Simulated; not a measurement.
# CH3GaS2: single points with varied inputs

How do the results and run time of CH3GaS2 respond when the settings are drawn wide?

Method: the settings change from run to run; program: unnamed code, Gaussian basis.

## 1. The relaxed structure

The structure was relaxed beforehand with PBE0-D4 in a triple-zeta def2 set.

SMILES `[CH3][Ga]1[S][S]1`, 7 atoms, charge 0, spin multiplicity 1.

Atoms are counted from 1 here; the program's logs count them from 0.

Bond lengths: C1–Ga2 1.932 Å, C1–H5 1.089 Å, C1–H6 1.090 Å, C1–H7 1.091 Å, Ga2–S3 2.176 Å, Ga2–S4 2.174 Å, S3–S4 2.205 Å. Angles: Ga2–C1–H5 110.5°, Ga2–C1–H6 109.3°, Ga2–C1–H7 109.1°, H5–C1–H6 109.7°, H5–C1–H7 109.5°, H6–C1–H7 108.7°, C1–Ga2–S3 149.0°, C1–Ga2–S4 150.1°, S3–Ga2–S4 60.9°, Ga2–S3–S4 59.5°, Ga2–S4–S3 59.6°.

## 2. PBE-QIDH/def2-SVP

Set apart from the defaults: atoms shaken by 0.03 Å, high accuracy.

in.yaml reads:

```yaml
crystal:
  periodic: [false, false, false]
  atoms:
    - {symbol: C, position_ang: [-0.639288, 0.933216, -0.450796]}
    - {symbol: Ga, position_ang: [0.449867, -0.537364, 0.237161]}
    - {symbol: S, position_ang: [2.052436, -1.387500, 1.333479]}
    - {symbol: S, position_ang: [0.652261, -2.762829, 0.429292]}
    - {symbol: H, position_ang: [-1.529611, 0.628426, -0.972336]}
    - {symbol: H, position_ang: [-0.922944, 1.568627, 0.402719]}
    - {symbol: H, position_ang: [-0.006793, 1.510092, -1.095068]}
basis:
  gaussian: {orbitals: def2-SVP}
hamiltonian: {xc: {name: PBE-QIDH}}
accuracy: high
```

Run with:

```bash
$ dft run in.yaml --threads 2 --pin off --events-out ev --progress --plain --max-ram 4352MiB
```

What it wrote:

```text
Functional definition: PBE-QIDH
  name "PBE-QIDH"
  cite "Brémond, Sancho-García, Pérez-Jiménez & Adamo, J. Chem. Phys. 141, 031101 (2014) doi:10.1063/1.4890314"
  cite "Perdew, Burke & Ernzerhof, Phys. Rev. Lett. 77, 3865 (1996) doi:10.1103/PhysRevLett.77.3865"
  parameter a = 3^(-1/3)
  parameter c = 1/3
  exchange = (1 - a)*pbe_x + a*exact_x
  correlation = (1 - c)*pbe_c + c*(mp2_os + mp2_ss)
2013 factors; integrals over basis functions are off by at most 3.1e-8 eV
mean field evaluation 1: about -75081.8272 eV, gradient 2.9e1 eV
mean field evaluation 2: about -75081.9027 eV, gradient 2.9e1 eV
mean field evaluation 4: about -75084.0028 eV, gradient 3.1e0 eV
mean field evaluation 8: about -75084.0205 eV, gradient 6.1e-2 eV
mean field evaluation 16: about -75084.0205 eV, gradient 4.8e-5 eV
mean field -75084.02052327 eV, -2759.2868604533 hartree, gradient 8.3e-8 eV, S^2 0.000000; 0 other end points of the search recorded, 0 dependent functions left out
20 core orbitals not correlated: weight in the atoms' cores, before any rotation towards them, 1.000 or more for the frozen orbitals, at most 0.000 for the correlated occupied ones
reference -75084.02052427 eV, -2759.2868604900 hartree; 16, 16 occupied and 61, 61 virtual orbitals, 2013 factors
second order -18.72177655 eV of doubles, -0.00000000 eV of singles
Total energy: -75090.26111646 eV, -2759.5161980228 hartree
```

It took 7.5 s on 2 threads of Arm Neoverse V1, shared host; peak memory 0.37 GiB.

## 3. wB97X/pcseg-2

Set apart from the defaults: atoms shaken by 0.03 Å.

in.yaml reads:

```yaml
crystal:
  periodic: [false, false, false]
  atoms:
    - {symbol: C, position_ang: [-0.610056, 0.889112, -0.441079]}
    - {symbol: Ga, position_ang: [0.440120, -0.571983, 0.230430]}
    - {symbol: S, position_ang: [2.084195, -1.334310, 1.349067]}
    - {symbol: S, position_ang: [0.669190, -2.764921, 0.483510]}
    - {symbol: H, position_ang: [-1.500366, 0.603596, -0.940697]}
    - {symbol: H, position_ang: [-0.896445, 1.582100, 0.378324]}
    - {symbol: H, position_ang: [0.023363, 1.548366, -1.093175]}
basis:
  gaussian: {orbitals: pcseg-2}
hamiltonian: {xc: {name: wB97X}}
output: {forces: true}
```

The command is unchanged.

What it wrote, shortened:

```text
Functional definition: wB97X
  name "wB97X"
  cite "Chai & Head-Gordon, J. Chem. Phys. 128, 084106 (2008) doi:10.1063/1.2834918"
  cite "Becke, J. Chem. Phys. 107, 8554 (1997) doi:10.1063/1.475007"
[...]
  # The coefficients of nought are those of the uniform gas.
[...]
      + exact_x_lr(omega)
[...]
      + integral(e_c_pw_opposite_spin*poly(b97_u_opposite, 1, cos1, cos2, cos3, cos4))
1214 factors; their error is unknown
240 factors; integrals over basis functions are off by at most 2.2e-5 eV
[...]
mean field -75139.06846759 eV, -2761.3098350940 hartree, gradient 2.8e-5 eV, S^2 0.000000; 0 other end points of the search recorded, 0 dependent functions left out
[...]
reference -75139.06843011 eV, -2761.3098337168 hartree; 36, 36 occupied and 147, 147 virtual orbitals, 1214 factors
Total energy: -75139.06843011 eV, -2761.3098337168 hartree
Atom 0 at    -0.610056     0.889112    -0.441079 Å, force     1.165020     1.871487     0.441393 eV/Å
Atom 1 at     0.440120    -0.571983     0.230430 Å, force    -0.371153    -0.441484    -0.070652 eV/Å
Atom 2 at     2.084195    -1.334310     1.349067 Å, force     0.304328    -0.182075     0.176352 eV/Å
Atom 3 at     0.669190    -2.764921     0.483510 Å, force    -0.020530     0.637098    -0.066857 eV/Å
Atom 4 at    -1.500366     0.603596    -0.940697 Å, force    -0.672813    -0.401380    -0.587398 eV/Å
Atom 5 at    -0.896445     1.582100     0.378324 Å, force     0.156023    -0.644397    -0.217503 eV/Å
Atom 6 at     0.023363     1.548366    -1.093175 Å, force    -0.560875    -0.839251     0.324664 eV/Å
Dipole moment:    -0.456515     0.789497    -0.335737 e Å
```

Wall time 13 s (2 threads of Arm Neoverse V1, shared host); peak memory 0.6 GiB.

Largest force 2.248 eV/Å, dipole 4.67 D.

## 4. revPBE0/cc-pVTZ

Set apart from the defaults: multiplicity 3, restricted open-shell orbitals, atoms shaken by 0.08 Å, finite nuclei.

in.yaml reads:

```yaml
crystal:
  periodic: [false, false, false]
  atoms:
    - {symbol: C, position_ang: [-0.639223, 0.935329, -0.564564]}
    - {symbol: Ga, position_ang: [0.474192, -0.586752, 0.243897]}
    - {symbol: S, position_ang: [2.141443, -1.422775, 1.393606]}
    - {symbol: S, position_ang: [0.512715, -2.674916, 0.438649]}
    - {symbol: H, position_ang: [-1.620635, 0.562166, -0.976985]}
    - {symbol: H, position_ang: [-0.894346, 1.519856, 0.369336]}
    - {symbol: H, position_ang: [0.066795, 1.429626, -1.298580]}
basis:
  gaussian: {orbitals: cc-pVTZ, nuclear_model: gaussian}
magnetization: {spin_polarized: false, initial_magnetization: 2}
hamiltonian: {xc: {name: revPBE0}}
output: {forces: true}
```

The command is unchanged.

What it wrote, shortened:

```text
Functional definition: revPBE0
  name "revPBE0"
  cite "Zhang & Yang, Phys. Rev. Lett. 80, 890 (1998) doi:10.1103/PhysRevLett.80.890"
  cite "Adamo & Barone, J. Chem. Phys. 110, 6158 (1999) doi:10.1063/1.478522"
  cite "Perdew, Burke & Ernzerhof, Phys. Rev. Lett. 77, 3865 (1996) doi:10.1103/PhysRevLett.77.3865"
[...]
1321 factors; their error is unknown
[...]
mean field -75127.87229531 eV, -2760.8983833519 hartree, gradient 2.2e-5 eV, S^2 2.000000; 5 other end points of the search recorded, 0 dependent functions left out
[...]
reference -75127.87233055 eV, -2760.8983846469 hartree; 37, 35 occupied and 146, 148 virtual orbitals, 1321 factors
Total energy: -75127.87233055 eV, -2760.8983846469 hartree
Atom 0 at    -0.639223     0.935329    -0.564564 Å, force     0.329653    -0.545108     0.948602 eV/Å
Atom 1 at     0.474192    -0.586752     0.243897 Å, force    -0.971747     1.910227    -0.803237 eV/Å
Atom 2 at     2.141443    -1.422775     1.393606 Å, force     2.540036     2.119371     1.466688 eV/Å
Atom 3 at     0.512715    -2.674916     0.438649 Å, force    -2.471444    -3.526502    -1.312900 eV/Å
Atom 4 at    -1.620635     0.562166    -0.976985 Å, force     1.334848     0.259542     0.099209 eV/Å
Atom 5 at    -0.894346     1.519856     0.369336 Å, force     0.488182    -0.033293    -1.288414 eV/Å
Atom 6 at     0.066795     1.429626    -1.298580 Å, force    -1.249529    -0.184236     0.890053 eV/Å
Dipole moment:    -0.364877     0.663635    -0.278325 e Å
```

It took 16 s on 2 threads of Arm Neoverse V1, shared host; peak memory 0.71 GiB.

Largest force 4.502 eV/Å, dipole 3.88 D.

## 5. B2GP-PLYP/cc-pVDZ

This run has the search for lower states set to off.

in.yaml reads:

```yaml
crystal:
  periodic: [false, false, false]
  atoms:
    - {symbol: C, position_ang: [-0.621455, 0.929838, -0.426690]}
    - {symbol: Ga, position_ang: [0.375550, -0.583981, 0.242035]}
    - {symbol: S, position_ang: [2.067910, -1.348362, 1.376296]}
    - {symbol: S, position_ang: [0.647450, -2.734237, 0.415687]}
    - {symbol: H, position_ang: [-1.518570, 0.596338, -0.946209]}
    - {symbol: H, position_ang: [-0.898423, 1.576053, 0.406901]}
    - {symbol: H, position_ang: [0.008638, 1.496251, -1.113722]}
basis:
  gaussian: {orbitals: cc-pVDZ}
hamiltonian: {xc: {name: B2GP-PLYP}}
scf: {lower_state_search: off}
```

The command is unchanged.

What it wrote, shortened:

```text
Functional definition: B2GP-PLYP
  name "B2GP-PLYP"
  cite "Karton, Tarnopolsky, Lamère, Schatz & Martin, J. Phys. Chem. A 112, 12868 (2008) doi:10.1021/jp801805p"
  cite "Becke, Phys. Rev. A 38, 3098 (1988) doi:10.1103/PhysRevA.38.3098"
  cite "Lee, Yang & Parr, Phys. Rev. B 37, 785 (1988) doi:10.1103/PhysRevB.37.785"
[...]
969 factors; integrals over basis functions are off by at most 8.2e-4 eV
[...]
mean field -75102.39800181 eV, -2759.9622203329 hartree, gradient 7.4e-6 eV, S^2 0.000000; 0 other end points of the search recorded, 0 dependent functions left out
20 core orbitals not correlated: weight in the atoms' cores, before any rotation towards them, 1.000 or more for the frozen orbitals, at most 0.000 for the correlated occupied ones
reference -75102.39811798 eV, -2759.9622246018 hartree; 16, 16 occupied and 56, 56 virtual orbitals, 969 factors
second order -15.44644475 eV of doubles, -0.00000000 eV of singles
Total energy: -75107.95883809 eV, -2760.1665772967 hartree
Checks for a lower state left out: stability, starts, cluster_reference, orbital_swaps, neighbouring_geometries, increment
```

Wall time 1.8 s (2 threads of Arm Neoverse V1, shared host).

## 6. r2SCAN50/def2-TZVPP

Options: a grid of angular degree 47, the search for lower states set to light.

Edit in.yaml of step 5 so:

```diff
@@ -11,4 +11,5 @@
 basis:
-  gaussian: {orbitals: cc-pVDZ}
-hamiltonian: {xc: {name: B2GP-PLYP}}
-scf: {lower_state_search: off}
+  gaussian: {orbitals: def2-TZVPP, final_grid: {core_spheres: 20, valence_spheres: 16, degree: 47}}
+hamiltonian: {xc: {name: r2SCAN50}}
+scf: {lower_state_search: light}
+output: {forces: true}
```

Launched as before.

What it wrote, shortened:

```text
Functional definition: r2SCAN50
  name "r2SCAN50"
  cite "Bursch, Neugebauer, Ehlert & Grimme, J. Chem. Phys. 156, 134105 (2022) doi:10.1063/5.0086040"
  cite "Furness, Kaplan, Ning, Perdew & Sun, J. Phys. Chem. Lett. 11, 8208 (2020) doi:10.1021/acs.jpclett.0c02405"
  cite "Furness, Kaplan, Ning, Perdew & Sun, J. Phys. Chem. Lett. 11, 9248 (2020) doi:10.1021/acs.jpclett.0c03077"
  parent r2scan
[...]
1521 factors; their error is unknown
[...]
mean field -75132.58083713 eV, -2761.0714190721 hartree, gradient 4.8e-5 eV, S^2 0.000000; 0 other end points of the search recorded, 0 dependent functions left out
[...]
reference -75132.58084356 eV, -2761.0714193084 hartree; 36, 36 occupied and 169, 169 virtual orbitals, 1521 factors
Total energy: -75132.58084356 eV, -2761.0714193084 hartree
Atom 0 at    -0.621455     0.929838    -0.426690 Å, force    -0.032359     0.058499    -0.023332 eV/Å
Atom 1 at     0.375550    -0.583981     0.242035 Å, force     0.102188    -0.146613     0.066812 eV/Å
Atom 2 at     2.067910    -1.348362     1.376296 Å, force    -0.397539    -0.118765    -0.267482 eV/Å
Atom 3 at     0.647450    -2.734237     0.415687 Å, force     0.178148     0.443775     0.121849 eV/Å
Atom 4 at    -1.518570     0.596338    -0.946209 Å, force     0.270896     0.113342     0.156529 eV/Å
Atom 5 at    -0.898423     1.576053     0.406901 Å, force     0.077097    -0.187578    -0.258333 eV/Å
Atom 6 at     0.008638     1.496251    -1.113722 Å, force    -0.198431    -0.162660     0.203958 eV/Å
Dipole moment:    -0.506751     0.756687    -0.338255 e Å
```

It took 11 s on 2 threads of Arm Neoverse V1, shared host; peak memory 0.67 GiB.

Largest force 0.494 eV/Å, dipole 4.67 D.

(Continued in part 2 of 2.)
